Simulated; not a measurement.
**AuC (doublet): inputs that go wrong at distance Au1–C2 = 6.450 Å**

2 inputs are run for AuC (doublet) as typed; the log has to tell whether the result can be used and what must change.

Computed with an electronic-structure code, Gaussian basis. Level: the settings change from run to run.

## (1) The system

The geometry derives from a PBE0/def2-TZVP stationary point (not a proven minimum). One bond is set to the value named and the two fragments are kept rigid. No spin-orbit coupling is included. Elements past krypton take def2 core potentials. Outer-core shells of the metal stay frozen.

2 atoms, charge 0, spin multiplicity 2.

Atoms are counted from 1 here; the program's logs count them from 0.

No contacts short enough for the rule that draws bonds.

## (2) Attempt 1

Input file in.yaml:

```yaml
crystal:
  periodic: [false, false, false]
  atoms:
    - {symbol: Au, position_ang: [0.000000, 0.000000, 0.000000]}
    - {symbol: C, position_ang: [0.000000, 0.000000, 6.450000]}
basis:
  gaussian: {orbitals: def2-SVP}
magnetization: {spin_polarized: false, initial_magnetization: 1}
correlation: {active_space: {window: {electrons: 7, orbitals: 2}}}
```

Command:

```
> dft run in.yaml --threads 1 --pin off --events-out ev --progress --plain --max-ram 2393MiB
```

Log:

```text
Functional definition: HF
  name "HF"
  cite "Fock, Z. Phys. 61, 126 (1930) doi:10.1007/BF01340294"
  parent pbe
  exchange = exact_x
  correlation = 0
470 factors; integrals over basis functions are off by at most 2.0e-4 eV
mean field evaluation 1: about -4679.5837 eV, gradient 3.2e1 eV
mean field evaluation 2: about -4679.5837 eV, gradient 3.2e1 eV
mean field evaluation 4: about -4689.3406 eV, gradient 7.6e0 eV
mean field evaluation 8: about -4689.5713 eV, gradient 2.0e-1 eV
mean field evaluation 16: about -4689.5714 eV, gradient 2.2e-1 eV
mean field evaluation 32: about -4689.5725 eV, gradient 8.4e-4 eV
mean field evaluation 64: about -4689.5713 eV, gradient 1.6e-6 eV
mean field evaluation 96: about -4689.5725 eV, gradient 5.8e-3 eV
mean field evaluation 128: about -4689.5725 eV, gradient 4.7e-2 eV
mean field evaluation 160: about -4689.5727 eV, gradient 4.1e-2 eV
mean field evaluation 192: about -4687.9194 eV, gradient 4.4e0 eV
mean field evaluation 224: about -4687.6966 eV, gradient 2.3e-1 eV
mean field evaluation 256: about -4687.9190 eV, gradient 4.3e0 eV
mean field evaluation 288: about -4689.5725 eV, gradient 1.5e-4 eV
mean field -4689.57254422 eV, -172.3386122937 hartree, gradient 1.7e-6 eV, S^2 0.750000; 18 other end points of the search recorded, 0 dependent functions left out
reference -4689.57254422 eV, -172.3386122937 hartree; 13, 12 occupied and 33, 34 virtual orbitals, 470 factors
Error: 7 electrons in 2 orbitals form no window around the highest filled level of the reference
```

Wall time 4.5 s (1 thread of Intel Xeon Platinum 8259CL at 2.50GHz, shared host).

**Diagnosis.** The run stopped with an error. The active window can't be built from these electrons and orbitals. To mend it, choose counts that fit the spin, the electrons and the basis.

## (3) Attempt 2

Input file in.yaml:

```yaml
crystal:
  periodic: [false, false, false]
  atoms:
    - {symbol: Au, position_ang: [0.000000, 0.000000, 0.000000]}
    - {symbol: C, position_ang: [0.000000, 0.000000, 6.450000]}
basis:
  gaussian: {orbitals: def2-SVP}
magnetization: {spin_polarized: false, initial_magnetization: 1}
correlation: {method: sc_nevpt2, electrons: outside_noble_gas, active_space: {window: {electrons: 3, orbitals: 3}, states: [{multiplicity: 2, weights: [1, 1]}], root: 2}}
```

The command is unchanged.

Log:

```text
Error: the active space averages no state 2, counted from zero
```

Wall time 0.03 s (1 thread of Intel Xeon Platinum 8259CL at 2.50GHz, shared host).

**Diagnosis.** The run was refused. The root asked for lies beyond the states averaged. To mend it, average more states or name a lower root.

## (4) Summary

```tsv
attempt	level	ended	cause	time
1	CASSCF(7,2)/def2-SVP	stopped by an error	the active window can't be built from these electrons and orbitals	4.5 s
2	NEVPT2(3,3)/def2-SVP	refused	the root asked for lies beyond the states averaged	0.03 s
```

1 stopped by an error, 1 refused.
